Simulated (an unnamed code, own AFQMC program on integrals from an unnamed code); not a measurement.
# ZrSiH₃I₂O (quartet): quantum Monte Carlo beside coupled cluster as a fragment species, def2-SVP

How near does AFQMC come to the top of the ladder for ZrSiH₃I₂O (quartet)?

Method: def2-SVP, frozen cores; program: unnamed code, Gaussian basis, and an in-house AFQMC program on its integrals; all values are calculated.

Plan: CCSD(T) on UHF; PBE (unrestricted); CCSD(T) on UHF; MP2 on UHF; r2SCAN (unrestricted); PBE0 (unrestricted); B3LYP (unrestricted); wB97M-V (unrestricted); B2PLYP (unrestricted); Phaseless AFQMC, CISD trial on UHF.

13 further runs of the same task are left out: 5 that didn't finish, 8 set aside as unsound or not needed.

## Step 1: What is computed

The geometry is a PBE0/def2-SVP stationary point (not a proven minimum). No spin-orbit coupling is included. Elements past krypton take def2 core potentials.

8 atoms, charge 0, spin multiplicity 4.

Atoms are counted from 1 here; the program's logs count them from 0.

Bond lengths: Zr1–I2 2.939 Å, Zr1–I3 2.939 Å, Zr1–O4 1.935 Å, O4–Si5 1.668 Å, Si5–H6 1.493 Å, Si5–H7 1.493 Å, Si5–H8 1.493 Å. Angles: I2–Zr1–I3 68.0°, I2–Zr1–O4 145.9°, I3–Zr1–O4 146.1°, Zr1–O4–Si5 179.8°, O4–Si5–H6 109.7°, O4–Si5–H7 109.7°, O4–Si5–H8 109.7°, H6–Si5–H7 109.3°, H6–Si5–H8 109.3°, H7–Si5–H8 109.3°.

## Step 2: CCSD(T) on UHF

in.yaml reads:

```yaml
crystal:
  periodic: [false, false, false]
  atoms:
    - {symbol: Zr, position_ang: [-0.249288, 0.588431, -1.403592]}
    - {symbol: I, position_ang: [1.213162, 0.697646, -3.950083]}
    - {symbol: I, position_ang: [-1.890275, -0.342007, -3.657161]}
    - {symbol: O, position_ang: [-0.176753, 0.921215, 0.501687]}
    - {symbol: Si, position_ang: [-0.112851, 1.213599, 2.142552]}
    - {symbol: H, position_ang: [-1.475127, 1.563304, 2.644053]}
    - {symbol: H, position_ang: [0.818332, 2.348673, 2.414521]}
    - {symbol: H, position_ang: [0.375629, -0.005911, 2.851843]}
basis:
  gaussian: {orbitals: def2-SVP}
magnetization: {spin_polarized: true, initial_magnetization: 3}
correlation: {method: ccsd_t, electrons: outside_noble_gas, hamiltonian_folder: ham}
```

Command:

```bash
$ dft run in.yaml --threads 1 --pin off --events-out ev --progress --plain --max-ram 16896MiB --backend cuda --devices 0, --max-vram 18GiB
```

Standard output, shortened:

```text
Functional definition: HF
  name "HF"
  cite "Fock, Z. Phys. 61, 126 (1930) doi:10.1007/BF01340294"
  parent pbe
[...]
1445 factors; integrals over basis functions are off by at most 1.1e-3 eV
[...]
mean field -27357.60125293 eV, -1005.3733023971 hartree, gradient 4.5e-7 eV, S^2 3.773430; 24 other end points of the search recorded, 0 dependent functions left out
determinant -27357.60125293 eV, -1005.3733023971 hartree, with singles and doubles -27373.29146132 eV, -1005.9499069202 hartree
determinant -27357.52071795 eV, -1005.3703427912 hartree, with singles and doubles -27373.23326318 eV, -1005.9477681781 hartree
determinant -27356.83836047 eV, -1005.3452666163 hartree, with singles and doubles -27372.48526581 eV, -1005.9202797816 hartree
determinant -27356.51435181 eV, -1005.3333595176 hartree, with singles and doubles -27372.04815909 eV, -1005.9042164059 hartree
determinant -27356.43644177 eV, -1005.3304963764 hartree, with singles and doubles -27371.96693916 eV, -1005.9012316284 hartree
determinant -27356.23382024 eV, -1005.3230501726 hartree, with singles and doubles -27372.06199058 eV, -1005.9047247038 hartree
determinant -27356.09230245 eV, -1005.3178494896 hartree, with singles and doubles -27371.93117654 eV, -1005.8999173767 hartree
determinant -27356.04222614 eV, -1005.3160092192 hartree, with singles and doubles -27371.83691178 eV, -1005.8964532104 hartree
determinant -27355.42664992 eV, -1005.2933872105 hartree, with singles and doubles -27371.19920914 eV, -1005.8730180708 hartree
determinant -27355.35797058 eV, -1005.2908632914 hartree, with singles and doubles -27371.23074073 eV, -1005.8741768355 hartree
determinant -27355.29877072 eV, -1005.2886877366 hartree, with singles and doubles -27371.19113762 eV, -1005.8727214479 hartree
determinant -27355.23303958 eV, -1005.2862721617 hartree, with singles and doubles -27371.16632352 eV, -1005.8718095466 hartree
determinant -27355.07327158 eV, -1005.2804007960 hartree, with singles and doubles -27370.72370213 eV, -1005.8555435103 hartree
determinant -27354.89313872 eV, -1005.2737810353 hartree, with singles and doubles -27370.85567400 eV, -1005.8603933872 hartree
determinant -27354.72073991 eV, -1005.2674454961 hartree, with singles and doubles -27370.54205511 eV, -1005.8488681057 hartree
determinant -27357.60125293 eV, -1005.3733023971 hartree, with singles and doubles -27373.29216174 eV, -1005.9499326602 hartree
determinant -27357.52071795 eV, -1005.3703427912 hartree, with singles and doubles -27373.23378635 eV, -1005.9477874040 hartree
28 core orbitals not correlated: weight in the atoms' cores, before any rotation towards them, 0.936 or more for the frozen orbitals, at most 0.057 for the correlated occupied ones
reference -27357.60125293 eV, -1005.3733023971 hartree; 17, 14 occupied and 85, 88 virtual orbitals, 1445 factors
second order -14.48299656 eV of doubles, -0.00000000 eV of singles
cycle   1  -15.69090614 eV  change    2.7e-6 eV  update   4.5e-6
perturbative correction -0.43706996 eV, -0.0160620249 hartree
Total energy: -27373.72922904 eV, -1005.9659945872 hartree
```

Wall time 16 s (1 × NVIDIA H100 80GB HBM3 with 1 thread of AMD EPYC 7R13 (Zen 3), shared host); peak host memory 4.4 GiB.

From the report: ⟨S²⟩ of the determinant 3.773 (pure quartet: 3.75); correlation -16.1280 eV; T1 0.018; largest double amplitude 0.03.

This run also writes the integrals to the folder ham.

## Step 3: PBE (unrestricted)

in.yaml, as its differences from that of step 2:

```diff
@@ -14,2 +14,3 @@
 magnetization: {spin_polarized: true, initial_magnetization: 3}
-correlation: {method: ccsd_t, electrons: outside_noble_gas, hamiltonian_folder: ham}
+hamiltonian: {xc: {name: PBE}}
+output: {orbitals: {seedname: orbitals}}
```

Command:

```bash
$ dft run in.yaml --threads 1 --pin off --events-out ev --progress --plain --max-ram 5632MiB --backend cpu
```

Standard output, shortened:

```text
Functional definition: PBE
  name "PBE"
  cite "Perdew, Burke & Ernzerhof, Phys. Rev. Lett. 77, 3865 (1996) doi:10.1103/PhysRevLett.77.3865"
  parent pbe
[...]
1423 factors; their error is unknown
[...]
mean field -27447.31331324 eV, -1008.6701598043 hartree, gradient 5.6e-6 eV, S^2 3.754163; 8 other end points of the search recorded, 0 dependent functions left out
reference -27447.31337300 eV, -1008.6701620005 hartree; 45, 42 occupied and 85, 88 virtual orbitals, 1423 factors
Total energy: -27447.31337300 eV, -1008.6701620005 hartree
```

Wall time 44 s (1 thread of AMD EPYC 7R13 (Zen 3), shared host); peak memory 4.4 GiB.

From the report: ⟨S²⟩ of the determinant 3.754 (pure quartet: 3.75).

## Step 4: CCSD(T) on UHF

in.yaml, as its differences from that of step 3:

```diff
@@ -12,5 +12,4 @@
 basis:
-  gaussian: {orbitals: def2-SVP}
+  gaussian: {orbitals: def2-TZVPP}
 magnetization: {spin_polarized: true, initial_magnetization: 3}
-hamiltonian: {xc: {name: PBE}}
-output: {orbitals: {seedname: orbitals}}
+correlation: {method: ccsd_t, electrons: outside_noble_gas}
```

Command:

```bash
$ dft run in.yaml --threads 1 --pin off --events-out ev --progress --plain --max-ram 16896MiB --backend cuda --devices 0, --max-vram 18GiB
```

Standard output, shortened:

```text
Functional definition: HF
  name "HF"
  cite "Fock, Z. Phys. 61, 126 (1930) doi:10.1007/BF01340294"
  parent pbe
[...]
2002 factors; integrals over basis functions are off by at most 1.2e-3 eV
[...]
mean field -27363.94647988 eV, -1005.6064851866 hartree, gradient 2.1e-6 eV, S^2 3.781241; 22 other end points of the search recorded, 0 dependent functions left out
determinant -27363.94647988 eV, -1005.6064851866 hartree, with singles and doubles -27384.59539307 eV, -1006.3653187499 hartree
determinant -27363.86867223 eV, -1005.6036258080 hartree, with singles and doubles -27384.55278403 eV, -1006.3637528964 hartree
determinant -27363.17351445 eV, -1005.5780792309 hartree, with singles and doubles -27383.84805461 eV, -1006.3378545679 hartree
determinant -27362.89809275 eV, -1005.5679576700 hartree, with singles and doubles -27383.47430292 eV, -1006.3241194468 hartree
[...]
determinant -27361.46274236 eV, -1005.5152095162 hartree, with singles and doubles -27382.18886491 eV, -1006.2768804712 hartree
determinant -27361.23322475 eV, -1005.5067748996 hartree, with singles and doubles -27382.20759345 eV, -1006.2775687324 hartree
determinant -27363.94647988 eV, -1005.6064851866 hartree, with singles and doubles -27384.46572749 eV, -1006.3605536276 hartree
determinant -27363.86867223 eV, -1005.6036258080 hartree, with singles and doubles -27384.42188387 eV, -1006.3589424044 hartree
28 core orbitals not correlated: weight in the atoms' cores, before any rotation towards them, 0.927 or more for the frozen orbitals, at most 0.066 for the correlated occupied ones
reference -27363.94647988 eV, -1005.6064851866 hartree; 17, 14 occupied and 226, 229 virtual orbitals, 2002 factors
second order -19.18229897 eV of doubles, -0.00000000 eV of singles
cycle   1  -20.51925053 eV  change   -2.9e-6 eV  update   2.8e-6
perturbative correction -0.88983786 eV, -0.0327009383 hartree
Total energy: -27385.35556828 eV, -1006.3932546735 hartree
```

Wall time 52 s (1 × NVIDIA H100 80GB HBM3 with 1 thread of AMD EPYC 7R13 (Zen 3), shared host); peak host memory 4.4 GiB.

From the report: ⟨S²⟩ of the determinant 3.781 (pure quartet: 3.75); correlation -21.4091 eV; T1 0.017; largest double amplitude 0.04.

## Step 5: MP2 on UHF

in.yaml, as its differences from that of step 4:

```diff
@@ -12,4 +12,4 @@
 basis:
-  gaussian: {orbitals: def2-TZVPP}
+  gaussian: {orbitals: "def2-QZVPP.json"}
 magnetization: {spin_polarized: true, initial_magnetization: 3}
-correlation: {method: ccsd_t, electrons: outside_noble_gas}
+correlation: {method: mp2, electrons: outside_noble_gas}
```

Same command.

Standard output, shortened:

```text
Functional definition: HF
  name "HF"
  cite "Fock, Z. Phys. 61, 126 (1930) doi:10.1007/BF01340294"
  parent pbe
[...]
2802 factors; integrals over basis functions are off by at most 9.3e-4 eV
[...]
mean field -27364.42660827 eV, -1005.6241295795 hartree, gradient 2.4e-6 eV, S^2 3.782821; 12 other end points of the search recorded, 0 dependent functions left out
28 core orbitals not correlated: weight in the atoms' cores, before any rotation towards them, 0.926 or more for the frozen orbitals, at most 0.067 for the correlated occupied ones
reference -27364.42660827 eV, -1005.6241295795 hartree; 17, 14 occupied and 417, 420 virtual orbitals, 2802 factors
second order -21.11768969 eV of doubles, -0.00000000 eV of singles
Total energy: -27385.54429797 eV, -1006.4001903616 hartree
```

It took 23 s on 1 × NVIDIA H100 80GB HBM3 with 1 thread of AMD EPYC 7R13 (Zen 3), shared host; peak host memory 4.4 GiB.

From the report: ⟨S²⟩ of the determinant 3.783 (pure quartet: 3.75).

## Step 6: r2SCAN (unrestricted)

in.yaml, as its differences from that of step 5:

```diff
@@ -12,4 +12,4 @@
 basis:
-  gaussian: {orbitals: "def2-QZVPP.json"}
+  gaussian: {orbitals: def2-SVP}
 magnetization: {spin_polarized: true, initial_magnetization: 3}
-correlation: {method: mp2, electrons: outside_noble_gas}
+hamiltonian: {xc: {name: r2SCAN}}
```

Command:

```bash
$ dft run in.yaml --threads 1 --pin off --events-out ev --progress --plain --max-ram 5632MiB --backend cpu
```

Standard output, shortened:

```text
Functional definition: r2SCAN
  name "r2SCAN"
  cite "Furness, Kaplan, Ning, Perdew & Sun, J. Phys. Chem. Lett. 11, 8208 (2020) doi:10.1021/acs.jpclett.0c02405"
  cite "Furness, Kaplan, Ning, Perdew & Sun, J. Phys. Chem. Lett. 11, 9248 (2020) doi:10.1021/acs.jpclett.0c03077"
  parent r2scan
[...]
1423 factors; their error is unknown
[...]
mean field -27459.48109511 eV, -1009.1173175406 hartree, gradient 9.9e-6 eV, S^2 3.757177; 9 other end points of the search recorded, 0 dependent functions left out
reference -27459.48112203 eV, -1009.1173185297 hartree; 45, 42 occupied and 85, 88 virtual orbitals, 1423 factors
Total energy: -27459.48112203 eV, -1009.1173185297 hartree
```

Run time: 1.8 min. Hardware: 1 thread of AMD EPYC 7R13 (Zen 3), shared host; peak memory 4.4 GiB.

From the report: ⟨S²⟩ of the determinant 3.757 (pure quartet: 3.75).

## Step 7: PBE0 (unrestricted)

in.yaml, as its differences from that of step 6:

```diff
@@ -14,2 +14,3 @@
 magnetization: {spin_polarized: true, initial_magnetization: 3}
-hamiltonian: {xc: {name: r2SCAN}}
+hamiltonian: {xc: {name: PBE0}}
+output: {orbitals: {seedname: orbitals}}
```

The command is unchanged.

Standard output, shortened:

```text
Functional definition: PBE0
  name "PBE0"
  cite "Adamo & Barone, J. Chem. Phys. 110, 6158 (1999) doi:10.1063/1.478522"
  cite "Perdew, Burke & Ernzerhof, Phys. Rev. Lett. 77, 3865 (1996) doi:10.1103/PhysRevLett.77.3865"
  parent pbe
[...]
1445 factors; integrals over basis functions are off by at most 1.1e-3 eV
[...]
mean field -27448.95319039 eV, -1008.7304241782 hartree, gradient 5.3e-6 eV, S^2 3.756345; 6 other end points of the search recorded, 0 dependent functions left out
reference -27448.95323458 eV, -1008.7304258020 hartree; 45, 42 occupied and 85, 88 virtual orbitals, 1445 factors
Total energy: -27448.95323458 eV, -1008.7304258020 hartree
```

Wall time 45 s (1 thread of AMD EPYC 7R13 (Zen 3), shared host); peak memory 4.4 GiB.

From the report: ⟨S²⟩ of the determinant 3.756 (pure quartet: 3.75).

## Step 8: B3LYP (unrestricted)

in.yaml, as its differences from that of step 7:

```diff
@@ -14,3 +14,2 @@
 magnetization: {spin_polarized: true, initial_magnetization: 3}
-hamiltonian: {xc: {name: PBE0}}
-output: {orbitals: {seedname: orbitals}}
+hamiltonian: {xc: {name: B3LYP}}
```

Same command.

Standard output, shortened:

```text
Functional definition: B3LYP
  name "B3LYP"
  cite "Stephens, Devlin, Chabalowski & Frisch, J. Phys. Chem. 98, 11623 (1994) doi:10.1021/j100096a001"
  cite "Becke, Phys. Rev. A 38, 3098 (1988) doi:10.1103/PhysRevA.38.3098"
  cite "Lee, Yang & Parr, Phys. Rev. B 37, 785 (1988) doi:10.1103/PhysRevB.37.785"
  cite "Vosko, Wilk & Nusair, Can. J. Phys. 58, 1200 (1980) doi:10.1139/p80-159"
[...]
1445 factors; integrals over basis functions are off by at most 1.1e-3 eV
[...]
mean field -27460.31203606 eV, -1009.1478540572 hartree, gradient 7.1e-6 eV, S^2 3.754165; 6 other end points of the search recorded, 0 dependent functions left out
reference -27460.31236243 eV, -1009.1478660510 hartree; 45, 42 occupied and 85, 88 virtual orbitals, 1445 factors
Total energy: -27460.31236243 eV, -1009.1478660510 hartree
```

Run time: 36 s. Hardware: 1 thread of AMD EPYC 7R13 (Zen 3), shared host; peak memory 4.4 GiB.

From the report: ⟨S²⟩ of the determinant 3.754 (pure quartet: 3.75).

## Step 9: wB97M-V (unrestricted)

in.yaml, as its differences from that of step 8:

```diff
@@ -14,2 +14,3 @@
 magnetization: {spin_polarized: true, initial_magnetization: 3}
-hamiltonian: {xc: {name: B3LYP}}
+hamiltonian: {xc: {name: wB97M-V}}
+output: {orbitals: {seedname: orbitals}}
```

Same command.

Standard output, shortened:

```text
Functional definition: wB97M-V
  name "wB97M-V"
  cite "Mardirossian & Head-Gordon, J. Chem. Phys. 144, 214110 (2016) doi:10.1063/1.4952647"
  cite "Becke, J. Chem. Phys. 107, 8554 (1997) doi:10.1063/1.475007"
  cite "Vydrov & Van Voorhis, J. Chem. Phys. 133, 244103 (2010) doi:10.1063/1.3521275"
  # Of w^i u^j: cxij and so on, Table III.
[...]
  gx(w, u) = 1 - cx + cx01*u + cx10*w
  gss(w, u) = css00 + css04*u^4 + css10*w + css20*w^2 + css43*w^4*u^3
  gos(w, u) = cos00 + cos10*w + (cos20 + cos21*u)*w^2 + (cos60 + cos61*u)*w^6
[...]
      + integral(e_c_pw_mod_opposite_spin*gos(b97_w_opposite, b97_u_opposite)) + vv10(b, c)
1445 factors; integrals over basis functions are off by at most 1.1e-3 eV
364 factors; integrals over basis functions are off by at most 2.4e-5 eV
[...]
mean field -27449.39068133 eV, -1008.7465016735 hartree, gradient 9.7e-6 eV, S^2 3.757291; 6 other end points of the search recorded, 0 dependent functions left out
reference -27449.39074656 eV, -1008.7465040708 hartree; 45, 42 occupied and 85, 88 virtual orbitals, 1445 factors
Total energy: -27449.39074656 eV, -1008.7465040708 hartree
```

Wall time 2.5 min (1 thread of AMD EPYC 7R13 (Zen 3), shared host); peak memory 4.4 GiB.

From the report: ⟨S²⟩ of the determinant 3.757 (pure quartet: 3.75).

## Step 10: B2PLYP (unrestricted)

in.yaml, as its differences from that of step 9:

```diff
@@ -14,3 +14,3 @@
 magnetization: {spin_polarized: true, initial_magnetization: 3}
-hamiltonian: {xc: {name: wB97M-V}}
-output: {orbitals: {seedname: orbitals}}
+hamiltonian: {xc: {name: B2PLYP}}
+correlation: {electrons: outside_noble_gas}
```

The command is unchanged.

Standard output, shortened:

```text
Functional definition: B2PLYP
  name "B2PLYP"
  cite "Grimme, J. Chem. Phys. 124, 034108 (2006) doi:10.1063/1.2148954"
  cite "Becke, Phys. Rev. A 38, 3098 (1988) doi:10.1103/PhysRevA.38.3098"
  cite "Lee, Yang & Parr, Phys. Rev. B 37, 785 (1988) doi:10.1103/PhysRevB.37.785"
[...]
1445 factors; integrals over basis functions are off by at most 1.1e-3 eV
[...]
mean field -27423.81448868 eV, -1007.8065939298 hartree, gradient 2.3e-7 eV, S^2 3.759690; 6 other end points of the search recorded, 0 dependent functions left out
28 core orbitals not correlated: weight in the atoms' cores, before any rotation towards them, 0.963 or more for the frozen orbitals, at most 0.030 for the correlated occupied ones
reference -27423.81469571 eV, -1007.8066015381 hartree; 17, 14 occupied and 85, 88 virtual orbitals, 1445 factors
second order -18.23985417 eV of doubles, -0.00000000 eV of singles
Total energy: -27428.73945633 eV, -1007.9875831530 hartree
```

It took 71 s on 1 thread of AMD EPYC 7R13 (Zen 3), shared host; peak memory 4.4 GiB.

From the report: ⟨S²⟩ of the determinant 3.760 (pure quartet: 3.75).

## Step 11: Phaseless AFQMC, CISD trial on UHF

It reads the integrals that the CCSD(T) run on this determinant wrote.

Command:

```bash
$ afqmc ham --method phaseless --trial cisd --walkers 900 --populations 20 --least-time 60 --time-step 0.005 --steps-per-block 50 --equilibration-blocks 40 --max-blocks 4000 --target-error 0.00034 --factor-cut 1e-05 --start spin_pure --seed 8149 --release-times 0.21,0.42,0.63,0.9 --release-step 0.03 --release-every 5 --taylor-order 6
```

Standard output:

```text
orbitals 102  electrons 17 14  factors 865 of 1445
reference energy -1005.37330240 Eh
CCSD correlation -0.57663000 Eh in 17 cycles, weight of the determinant in the CISD state 0.7667
energy of the start -1005.948160 Eh
 block  time / (1/Eh)  mean weight  energy / Eh
     1     0.250  0.9999  -1005.924638
     2     0.500  1.0006  -1005.930846
     3     0.750  1.0004  -1005.939301
     4     1.000  0.9999  -1005.946001
     5     1.250  1.0007  -1005.950141
     6     1.500  0.9996  -1005.954049
     7     1.750  1.0006  -1005.957462
     8     2.000  0.9996  -1005.962368
     9     2.250  0.9999  -1005.962906
    10     2.500  1.0004  -1005.969469
    11     2.750  0.9995  -1005.966184
    16     4.000  0.9998  -1005.969143
    21     5.250  0.9985  -1005.968623
    26     6.500  1.0009  -1005.964111
    31     7.750  1.0000  -1005.967075
    36     9.000  1.0003  -1005.966953
    41    10.250  0.9999  -1005.964377
    46    11.500  0.9993  -1005.964343
    51    12.750  1.0011  -1005.968713
    56    14.000  0.9999  -1005.959643
    61    15.250  1.0005  -1005.964803
    66    16.500  1.0007  -1005.970218
    71    17.750  1.0003  -1005.969891
    76    19.000  0.9993  -1005.967917
    81    20.250  0.9992  -1005.968145
    86    21.500  1.0007  -1005.966500
    91    22.750  0.9990  -1005.966225
    96    24.000  0.9992  -1005.964018
   101    25.250  1.0006  -1005.962449
   106    26.500  0.9996  -1005.969243
   111    27.750  1.0006  -1005.966668
   116    29.000  0.9989  -1005.968575
   121    30.250  1.0003  -1005.974379
   126    31.500  0.9997  -1005.967092
   131    32.750  1.0002  -1005.966715
   136    34.000  0.9999  -1005.970248
   141    35.250  0.9998  -1005.963496
   146    36.500  1.0001  -1005.965892
   151    37.750  0.9997  -1005.966326
   156    39.000  0.9996  -1005.962804
   161    40.250  1.0005  -1005.967053
   166    41.500  0.9996  -1005.971275
   171    42.750  0.9999  -1005.966012
   176    44.000  1.0007  -1005.963649
   181    45.250  1.0008  -1005.966231
   186    46.500  1.0009  -1005.964115
   191    47.750  0.9998  -1005.965716
   196    49.000  1.0001  -1005.968799
   201    50.250  1.0005  -1005.970285
   206    51.500  1.0003  -1005.968127
error from the spread of 20 populations
released: time / (1/Eh)  energy / Eh  error  mean overlap
  0.21  -1005.981271  0.013633  0.9933
  0.42  -1005.967981  0.000359  0.9922
  0.63  -1005.967907  0.000316  0.9920
  0.90  -1005.967447  0.000568  0.9943
energy -1005.966543 +/- 0.000470 Eh
```

Energy -27373.7442 ± 0.0128 eV. Caveats: constraint bias not in the error.

## Step 12: All levels side by side

On the UHF determinant, counted from CCSD(T) (a yardstick, not exact):

| level | energy (eV) | from CCSD(T) (kJ/mol) | statistical error (kJ/mol) |
| --- | --- | --- | --- |
| HF | -27357.6013 | +1556.1 |  |
| MP2 | -27372.0842 | +158.7 |  |
| CCSD | -27373.2922 | +42.2 |  |
| CCSD(T) | -27373.7292 | 0.0 |  |
| Phaseless AFQMC, CISD trial, step 0.005, 900 walkers | -27373.7442 | -1.4 | 1.2 |

The functionals' totals stand on their own zeros and serve differences with other points: PBE -27447.313 eV; r2SCAN -27459.481 eV; PBE0 -27448.953 eV; B3LYP -27460.312 eV; wB97M-V -27449.391 eV; B2PLYP -27428.739 eV.

## Step 13: Summary of results

| quantity | value |
| --- | --- |
| Phaseless AFQMC, CISD trial on UHF from CCSD(T) | -1.4 ± 1.2 kJ/mol |

**Reading.** On UHF the phaseless walk with the CISD trial lies -1.4 kJ/mol from CCSD(T), within three error bars. Error bars are statistical and leave out the constraint, the time step and what remains of the start. I, Zr carry a core potential, and spin-orbit coupling is left out.
